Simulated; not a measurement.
# GeH₃F (singlet): correlated methods under varied settings at distance Ge1–F2 = 2.419 Å

Aim: run GeH₃F (singlet) at one geometry under a spread of methods and options, and see what each costs and gives.

Computed with an electronic-structure code, Gaussian basis. Level: the settings change from run to run.

36 further runs of the same task are left out: 7 for a known fault of the program, 1 for a mislabelled method, 26 that didn't finish, 2 set aside as unsound or not needed.

## Step 1: The system

The geometry derives from a PBE0/def2-TZVP stationary point (not a proven minimum). One bond is set to the value named and the two fragments are kept rigid. No spin-orbit coupling is included. The filled d shell of Ge may be among the frozen orbitals whatever the setting's name suggests; the logs give the count.

5 atoms, charge 0, spin multiplicity 1.

Atoms are counted from 1 here; the program's logs count them from 0.

Bond lengths: Ge1–H3 1.533 Å, Ge1–H4 1.533 Å, Ge1–H5 1.533 Å. Angles: H3–Ge1–H4 112.5°, H3–Ge1–H5 112.5°, H4–Ge1–H5 112.5°.

## Step 2: CCSD(T) on RHF/6-31G

in.yaml reads:

```yaml
crystal:
  periodic: [false, false, false]
  atoms:
    - {symbol: Ge, position_ang: [-0.471767, -0.003375, 0.002169]}
    - {symbol: F, position_ang: [1.947145, 0.013928, -0.008950]}
    - {symbol: H, position_ang: [-0.911193, 1.465490, 0.005108]}
    - {symbol: H, position_ang: [-0.889541, -0.743206, 1.278406]}
    - {symbol: H, position_ang: [-0.901271, -0.741612, -1.271094]}
basis:
  gaussian: {orbitals: 6-31G}
magnetization: {spin_polarized: false}
correlation: {method: ccsd_t, electrons: outside_noble_gas}
```

The run is started by

```
$ dft run in.yaml --threads 1 --pin off --events-out ev --progress --plain --max-ram 2393MiB
```

The program printed, cut to the lines that bear on the results:

```text
Functional definition: HF
  name "HF"
  cite "Fock, Z. Phys. 61, 126 (1930) doi:10.1007/BF01340294"
  parent pbe
[...]
424 factors; integrals over basis functions are off by at most 4.2e-4 eV
[...]
mean field -59214.74563773 eV, -2176.1017649903 hartree, gradient 9.5e-7 eV, S^2 0.000000; 0 other end points of the search recorded, 0 dependent functions left out; unrestricted orbitals would lower it
15 core orbitals not correlated: weight in the atoms' cores, before any rotation towards them, 0.999 or more for the frozen orbitals, at most 0.001 for the correlated occupied ones
reference -59214.74563773 eV, -2176.1017649903 hartree; 7, 7 occupied and 22, 22 virtual orbitals, 424 factors
second order -5.41159296 eV of doubles, -0.00000000 eV of singles
cycle   1  -5.42381334 eV  change   -1.2e-2 eV  update   1.2e-1
[...]
cycle  11  -5.85964331 eV  change    8.7e-6 eV  update   6.3e-6
perturbative correction -0.13567817 eV, -0.0049860807 hartree
Total energy: -59220.74095921 eV, -2176.3220889909 hartree
```

It took 0.42 s on 1 thread of Intel Xeon 6975P-C, shared host.

From the report: correlation -5.9953 eV; T1 0.027; largest double amplitude 0.13.

## Step 3: MRCISD+Q(10,7)/STO-3G

Edit in.yaml of step 2 so:

```diff
@@ -9,4 +9,3 @@
 basis:
-  gaussian: {orbitals: 6-31G}
-magnetization: {spin_polarized: false}
-correlation: {method: ccsd_t, electrons: outside_noble_gas}
+  gaussian: {orbitals: STO-3G}
+correlation: {method: fic_mrcisd_q, electrons: outside_noble_gas, active_space: {window: {electrons: 10, orbitals: 7}}}
```

The command is unchanged.

The program printed, cut to the lines that bear on the results:

```text
Functional definition: HF
  name "HF"
  cite "Fock, Z. Phys. 61, 126 (1930) doi:10.1007/BF01340294"
  parent pbe
[...]
288 factors; integrals over basis functions are off by at most 2.5e-5 eV
[...]
mean field -58542.39036731 eV, -2151.3931645414 hartree, gradient 6.9e-7 eV, S^2 0.000000; 1 other end points of the search recorded, 0 dependent functions left out; unrestricted orbitals would lower it
reference -58542.39036731 eV, -2151.3931645414 hartree; 22, 22 occupied and 4, 4 virtual orbitals, 288 factors
state -58545.19337744 eV, -2151.4961732636 hartree
contracted CI cycle   1: correlation 0.00000000 eV, 0.0000000000 hartree, residual 5.62e0 eV
contracted CI cycle   2: correlation -0.91569656 eV, -0.0336512279 hartree, residual 9.21e-1 eV
contracted CI cycle   3: correlation -0.93701886 eV, -0.0344348080 hartree, residual 2.55e-1 eV
contracted CI cycle   4: correlation -0.93855115 eV, -0.0344911185 hartree, residual 1.01e-1 eV
contracted CI cycle   5: correlation -0.93882478 eV, -0.0345011745 hartree, residual 3.15e-2 eV
contracted CI cycle   6: correlation -0.93885586 eV, -0.0345023166 hartree, residual 1.21e-2 eV
contracted CI cycle   7: correlation -0.93886024 eV, -0.0345024775 hartree, residual 4.88e-3 eV
contracted CI cycle   8: correlation -0.93886078 eV, -0.0345024972 hartree, residual 2.12e-3 eV
contracted CI cycle   9: correlation -0.93886090 eV, -0.0345025016 hartree, residual 9.30e-4 eV
state -58545.19337744 eV, -2151.4961732636 hartree; corrected -58546.15964338 eV, -2151.5316828820 hartree
Total energy: -58546.15964338 eV, -2151.5316828820 hartree
```

Wall time 0.99 s (1 thread of Intel Xeon 6975P-C, shared host).

From the report: 441 determinants; active occupations 2.00, 2.00, 2.00, 1.98, 1.72, 0.28, 0.03.

## Step 4: CISD/def2-SVPD

Edit in.yaml of step 3 so:

```diff
@@ -9,3 +9,3 @@
 basis:
-  gaussian: {orbitals: STO-3G}
-correlation: {method: fic_mrcisd_q, electrons: outside_noble_gas, active_space: {window: {electrons: 10, orbitals: 7}}}
+  gaussian: {orbitals: def2-SVPD}
+correlation: {active_space: {ras: {orbitals: [7, 0, 63], electrons: 14, max_holes: 2, max_particles: 2}, fixed_orbitals: true}}
```

Same command.

The program printed:

```text
Functional definition: HF
  name "HF"
  cite "Fock, Z. Phys. 61, 126 (1930) doi:10.1007/BF01340294"
  parent pbe
  exchange = exact_x
  correlation = 0
825 factors; integrals over basis functions are off by at most 1.3e-3 eV
mean field evaluation 1: about -59212.8003 eV, gradient 3.7e1 eV
mean field evaluation 2: about -59212.8034 eV, gradient 3.7e1 eV
mean field evaluation 4: about -59215.9252 eV, gradient 2.1e0 eV
mean field evaluation 8: about -59215.9538 eV, gradient 2.9e-1 eV
mean field evaluation 16: about -59215.9543 eV, gradient 1.1e-6 eV
mean field -59215.95433272 eV, -2176.1461837118 hartree, gradient 1.1e-6 eV, S^2 0.000000; 0 other end points of the search recorded, 0 dependent functions left out
reference -59215.95433272 eV, -2176.1461837118 hartree; 22, 22 occupied and 63, 63 virtual orbitals, 825 factors
state -59224.48828332 eV, -2176.4598006122 hartree
Total energy: -59224.48828332 eV, -2176.4598006122 hartree
```

It took 3.9 s on 1 thread of Intel Xeon 6975P-C, shared host.

From the report: 140,160 determinants.

## Step 5: BCCD(T) on UHF/cc-pVDZ

Edit in.yaml of step 4 so:

```diff
@@ -9,3 +9,5 @@
 basis:
-  gaussian: {orbitals: def2-SVPD}
-correlation: {active_space: {ras: {orbitals: [7, 0, 63], electrons: 14, max_holes: 2, max_particles: 2}, fixed_orbitals: true}}
+  gaussian: {orbitals: cc-pVDZ}
+magnetization: {spin_polarized: true, initial_magnetization: 0}
+correlation: {method: bccd_t, electrons: outside_noble_gas}
+output: {forces: true}
```

Same command.

The program printed, cut to the lines that bear on the results:

```text
Functional definition: HF
  name "HF"
  cite "Fock, Z. Phys. 61, 126 (1930) doi:10.1007/BF01340294"
  parent pbe
[...]
586 factors; integrals over basis functions are off by at most 9.6e-4 eV
[...]
mean field -59224.08612633 eV, -2176.4450216153 hartree, gradient 4.2e-6 eV, S^2 0.138614; 7 other end points of the search recorded, 0 dependent functions left out
determinant -59224.08612633 eV, -2176.4450216153 hartree, with singles and doubles -59232.93780673 eV, -2176.7703148699 hartree
determinant -59222.13530371 eV, -2176.3733302064 hartree, with singles and doubles -59229.57263759 eV, -2176.6466471852 hartree
15 core orbitals not correlated: weight in the atoms' cores, before any rotation towards them, 0.999 or more for the frozen orbitals, at most 0.000 for the correlated occupied ones
reference -59224.08612633 eV, -2176.4450216153 hartree; 7, 7 occupied and 34, 34 virtual orbitals, 586 factors
second order -8.00236919 eV of doubles, -0.00000000 eV of singles
cycle   1  -8.80940137 eV  change    4.2e-2 eV  update   2.8e-2
[...]
cycle  16  -8.83389435 eV  change    3.6e-7 eV  update   1.4e-7
perturbative correction -0.24037729 eV, -0.0088337024 hartree
[...]
Total energy: -59233.16039797 eV, -2176.7784949471 hartree
Atom 0 at    -0.471767    -0.003375     0.002169 Å, force     3.521475     0.025203    -0.016186 eV/Å
Atom 1 at     1.947145     0.013928    -0.008950 Å, force    -4.156229    -0.029731     0.019104 eV/Å
Atom 2 at    -0.911193     1.465490     0.005108 Å, force     0.211105     0.068832    -0.000928 eV/Å
Atom 3 at    -0.889541    -0.743206     1.278406 Å, force     0.212093    -0.032189     0.057316 eV/Å
Atom 4 at    -0.901271    -0.741612    -1.271094 Å, force     0.211556    -0.032116    -0.059305 eV/Å
Dipole moment:    -0.917902    -0.006566     0.004219 e Å
```

It took 7.5 s on 1 thread of Intel Xeon 6975P-C, shared host.

From the report: ⟨S²⟩ of the determinant 0.139 (pure singlet: 0.00); correlation -9.0743 eV; largest double amplitude 0.12.

## Step 6: CCSDT(Q)/B on UHF/STO-3G

Edit in.yaml of step 5 so:

```diff
@@ -9,5 +9,6 @@
 basis:
-  gaussian: {orbitals: cc-pVDZ}
+  gaussian: {orbitals: STO-3G}
 magnetization: {spin_polarized: true, initial_magnetization: 0}
-correlation: {method: bccd_t, electrons: outside_noble_gas}
+correlation: {method: ccsdt_q_b, electrons: outside_noble_gas}
+scf: {omitted_lower_state_checks: [cluster_reference]}
 output: {forces: true}
```

Same command.

The program printed, cut to the lines that bear on the results:

```text
Functional definition: HF
  name "HF"
  cite "Fock, Z. Phys. 61, 126 (1930) doi:10.1007/BF01340294"
  parent pbe
[...]
349 factors; integrals over basis functions are off by at most 5.3e-8 eV
[...]
mean field -58543.81529605 eV, -2151.4455297064 hartree, gradient 2.4e-6 eV, S^2 0.748054; 13 other end points of the search recorded, 0 dependent functions left out
15 core orbitals not correlated, not the lowest: weight in the atoms' cores, before any rotation towards them, 0.493 or more for the frozen orbitals, at most 0.465 for the correlated occupied ones
reference -58543.81529605 eV, -2151.4455297064 hartree; 7, 7 occupied and 4, 4 virtual orbitals, 349 factors
second order -0.95237639 eV of doubles, -0.00000000 eV of singles
cycle   1  -1.30302719 eV  change   -3.5e-1 eV  update   5.9e-2
[...]
cycle  23  -2.32979679 eV  change   -2.4e-7 eV  update   4.9e-7
perturbative correction -0.00180750 eV, -0.0000664244 hartree
[...]
Total energy: -58546.14690034 eV, -2151.5312145836 hartree
Atom 0 at    -0.471767    -0.003375     0.002169 Å, force     2.858058     0.020455    -0.013137 eV/Å
Atom 1 at     1.947145     0.013928    -0.008950 Å, force    -3.675879    -0.026294     0.016896 eV/Å
Atom 2 at    -0.911193     1.465490     0.005108 Å, force     0.282639    -1.400805    -0.002176 eV/Å
Atom 3 at    -0.889541    -0.743206     1.278406 Å, force     0.262002     0.704082    -1.215624 eV/Å
Atom 4 at    -0.901271    -0.741612    -1.271094 Å, force     0.273180     0.702563     1.214040 eV/Å
Dipole moment:    -0.113190    -0.000810     0.000520 e Å
Checks for a lower state left out: cluster_reference
```

Run time: 6 s. Hardware: 1 thread of Intel Xeon 6975P-C, shared host.

From the report: ⟨S²⟩ of the determinant 0.748 (pure singlet: 0.00); correlation -2.3316 eV; T1 0.081; largest double amplitude 0.46. The determinant is far from a pure spin state, so its energy mixes those of several spin states (harmless only where they are near-degenerate, as at dissociation).

## Step 7: HF/cc-pVDZ

Edit in.yaml of step 6 so:

```diff
@@ -9,6 +9,6 @@
 basis:
-  gaussian: {orbitals: STO-3G}
-magnetization: {spin_polarized: true, initial_magnetization: 0}
-correlation: {method: ccsdt_q_b, electrons: outside_noble_gas}
-scf: {omitted_lower_state_checks: [cluster_reference]}
-output: {forces: true}
+  gaussian: {orbitals: cc-pVDZ}
+magnetization: {spin_polarized: false}
+hamiltonian: {xc: hf}
+scf: {lower_state_search: off}
+output: {forces: true, orbitals: {seedname: orbitals}}
```

The command is unchanged.

The program printed, cut to the lines that bear on the results:

```text
Functional definition: HF
  name "HF"
  cite "Fock, Z. Phys. 61, 126 (1930) doi:10.1007/BF01340294"
  parent pbe
[...]
586 factors; integrals over basis functions are off by at most 9.6e-4 eV
[...]
mean field -59224.08019925 eV, -2176.4448037990 hartree, gradient 1.6e-6 eV, S^2 0.000000; 0 other end points of the search recorded, 0 dependent functions left out
[...]
reference -59224.08019925 eV, -2176.4448037990 hartree; 22, 22 occupied and 34, 34 virtual orbitals, 586 factors
Total energy: -59224.08019925 eV, -2176.4448037990 hartree
Atom 0 at    -0.471767    -0.003375     0.002169 Å, force     3.346825     0.023954    -0.015384 eV/Å
Atom 1 at     1.947145     0.013928    -0.008950 Å, force    -4.681273    -0.033486     0.021517 eV/Å
Atom 2 at    -0.911193     1.465490     0.005108 Å, force     0.445893    -0.147187    -0.002144 eV/Å
Atom 3 at    -0.889541    -0.743206     1.278406 Å, force     0.443678     0.078441    -0.132210 eV/Å
Atom 4 at    -0.901271    -0.741612    -1.271094 Å, force     0.444876     0.078278     0.128220 eV/Å
Dipole moment:    -1.230868    -0.008805     0.005658 e Å
Checks for a lower state left out: stability, starts, cluster_reference, orbital_swaps, neighbouring_geometries, increment
```

Wall time 0.51 s (1 thread of Intel Xeon 6975P-C, shared host).

## Step 8: CCSD/cc-pVDZ

Edit in.yaml of step 7 so:

```diff
@@ -11,4 +11,4 @@
 magnetization: {spin_polarized: false}
-hamiltonian: {xc: hf}
+hamiltonian: {xc: {name: PBE}}
+correlation: {method: ccsd, electrons: outside_noble_gas}
 scf: {lower_state_search: off}
-output: {forces: true, orbitals: {seedname: orbitals}}
```

The command is unchanged.

The program printed, cut to the lines that bear on the results:

```text
Functional definition: PBE
  name "PBE"
  cite "Perdew, Burke & Ernzerhof, Phys. Rev. Lett. 77, 3865 (1996) doi:10.1103/PhysRevLett.77.3865"
  parent pbe
[...]
586 factors; integrals over basis functions are off by at most 9.6e-4 eV
[...]
mean field -59270.14496736 eV, -2178.1376528034 hartree, gradient 5.9e-6 eV, S^2 0.000000; 0 other end points of the search recorded, 0 dependent functions left out
15 core orbitals not correlated: weight in the atoms' cores, before any rotation towards them, 0.999 or more for the frozen orbitals, at most 0.000 for the correlated occupied ones
reference -59222.93692811 eV, -2176.4027893598 hartree; 7, 7 occupied and 34, 34 virtual orbitals, 586 factors
second order -9.04633043 eV of doubles, -0.72621592 eV of singles
cycle   1  -8.98395251 eV  change    7.3e-1 eV  update   1.8e-1
[...]
cycle  10  -9.66785127 eV  change   -7.1e-6 eV  update   1.4e-5
Total energy: -59232.60477938 eV, -2176.7580763407 hartree
Checks for a lower state left out: stability, starts, cluster_reference, orbital_swaps, neighbouring_geometries, increment
```

It took 0.63 s on 1 thread of Intel Xeon 6975P-C, shared host.

From the report: correlation -9.6679 eV; T1 0.024; largest double amplitude 0.12. The orbitals are Kohn-Sham ones, so correlation energy and T1 don't compare with those on Hartree-Fock orbitals.

## Step 9: CCSD(T)/cc-pVDZ

Edit in.yaml of step 8 so:

```diff
@@ -10,5 +10,4 @@
   gaussian: {orbitals: cc-pVDZ}
-magnetization: {spin_polarized: false}
-hamiltonian: {xc: {name: PBE}}
-correlation: {method: ccsd, electrons: outside_noble_gas}
-scf: {lower_state_search: off}
+magnetization: {spin_polarized: true, initial_magnetization: 0}
+hamiltonian: {xc: {name: r2SCAN}, pseudopotentials: {relativity: none}}
+correlation: {method: ccsd_t, electrons: outside_noble_gas}
```

The command is unchanged.

The program printed, cut to the lines that bear on the results:

```text
Functional definition: r2SCAN
  name "r2SCAN"
  cite "Furness, Kaplan, Ning, Perdew & Sun, J. Phys. Chem. Lett. 11, 8208 (2020) doi:10.1021/acs.jpclett.0c02405"
  cite "Furness, Kaplan, Ning, Perdew & Sun, J. Phys. Chem. Lett. 11, 9248 (2020) doi:10.1021/acs.jpclett.0c03077"
  parent r2scan
[...]
586 factors; integrals over basis functions are off by at most 9.6e-4 eV
[...]
mean field -59279.89413992 eV, -2178.4959282866 hartree, gradient 1.0e-5 eV, S^2 0.000000; 2 other end points of the search recorded, 0 dependent functions left out
15 core orbitals not correlated: weight in the atoms' cores, before any rotation towards them, 0.999 or more for the frozen orbitals, at most 0.000 for the correlated occupied ones
reference -59223.24435576 eV, -2176.4140871172 hartree; 7, 7 occupied and 34, 34 virtual orbitals, 586 factors
second order -8.88796005 eV of doubles, -0.51866158 eV of singles
cycle   1  -8.84042715 eV  change    5.3e-1 eV  update   1.6e-1
[...]
cycle  10  -9.44169409 eV  change   -1.4e-5 eV  update   1.7e-5
perturbative correction -0.26240975 eV, -0.0096433805 hartree
Total energy: -59232.94845960 eV, -2176.7707063558 hartree
```

It took 3.4 s on 1 thread of Intel Xeon 6975P-C, shared host.

From the report: ⟨S²⟩ of the determinant 0.000 (pure singlet: 0.00); correlation -9.7041 eV; T1 0.018; largest double amplitude 0.12. The orbitals are Kohn-Sham ones, so correlation energy and T1 don't compare with those on Hartree-Fock orbitals.

## Step 10: CCSD(T) on UHF/STO-3G

Edit in.yaml of step 9 so:

```diff
@@ -9,5 +9,4 @@
 basis:
-  gaussian: {orbitals: cc-pVDZ}
+  gaussian: {orbitals: STO-3G}
 magnetization: {spin_polarized: true, initial_magnetization: 0}
-hamiltonian: {xc: {name: r2SCAN}, pseudopotentials: {relativity: none}}
-correlation: {method: ccsd_t, electrons: outside_noble_gas}
+correlation: {method: ccsd_t, electrons: valence}
```

Launched as before.

The program printed, cut to the lines that bear on the results:

```text
Functional definition: HF
  name "HF"
  cite "Fock, Z. Phys. 61, 126 (1930) doi:10.1007/BF01340294"
  parent pbe
[...]
288 factors; integrals over basis functions are off by at most 2.5e-5 eV
[...]
mean field -58543.81521900 eV, -2151.4455268752 hartree, gradient 2.0e-6 eV, S^2 0.748053; 13 other end points of the search recorded, 0 dependent functions left out
determinant -58543.81521900 eV, -2151.4455268752 hartree, with singles and doubles -58546.03829091 eV, -2151.5272232609 hartree
determinant -58542.74116384 eV, -2151.4060560760 hartree, with singles and doubles -58544.18029584 eV, -2151.4589432014 hartree
determinant -58542.39036731 eV, -2151.3931645414 hartree, with singles and doubles -58546.14592432 eV, -2151.5311787157 hartree
10 core orbitals not correlated: weight in the atoms' cores, before any rotation towards them, 1.000 or more for the frozen orbitals, at most 0.000 for the correlated occupied ones
reference -58543.81521900 eV, -2151.4455268752 hartree; 12, 12 occupied and 4, 4 virtual orbitals, 288 factors
second order -1.00637307 eV of doubles, -0.00000000 eV of singles
cycle   1  -2.22946415 eV  change   -6.4e-3 eV  update   9.9e-3
[...]
cycle  12  -2.32252622 eV  change   -4.8e-6 eV  update   5.6e-6
perturbative correction -0.04071004 eV, -0.0014960665 hartree
Total energy: -58546.17845526 eV, -2151.5323742059 hartree
```

It took 1 s on 1 thread of Intel Xeon 6975P-C, shared host.

From the report: ⟨S²⟩ of the determinant 0.748 (pure singlet: 0.00); correlation -2.3632 eV; T1 0.059; largest double amplitude 0.42. The determinant is far from a pure spin state, so its energy mixes those of several spin states (harmless only where they are near-degenerate, as at dissociation).

## Step 11: The runs in one table

```
                               level         correlated  functions  energy (eV)    time
                CCSD(T) on RHF/6-31G  outside noble gas         44  -59220.7410  0.42 s
               MRCISD+Q(10,7)/STO-3G  outside noble gas         26  -58546.1596  0.99 s
                      CISD/def2-SVPD  outside noble gas         85  -59224.4883   3.9 s
              BCCD(T) on UHF/cc-pVDZ  outside noble gas         56  -59233.1604   7.5 s
            CCSDT(Q)/B on UHF/STO-3G  outside noble gas         26  -58546.1469     6 s
                          HF/cc-pVDZ                            56  -59224.0802  0.51 s
      CCSD/cc-pVDZ (on PBE orbitals)  outside noble gas         56  -59232.6048  0.63 s
CCSD(T)/cc-pVDZ (on r2SCAN orbitals)  outside noble gas         56  -59232.9485   3.4 s
               CCSD(T) on UHF/STO-3G            valence         26  -58546.1785     1 s
```

## Step 12: Summary of results

```
quantity                          value
    runs                              9
quickest   CCSD(T) on RHF/6-31G, 0.42 s
 slowest  BCCD(T) on UHF/cc-pVDZ, 7.5 s
```

What this shows: Total energies in different bases, with other cores or another treatment of relativity can't be set against each other. BCCD(T) on UHF/cc-pVDZ took 18 times as long as CCSD(T) on RHF/6-31G; the jobs differ in more than the method.
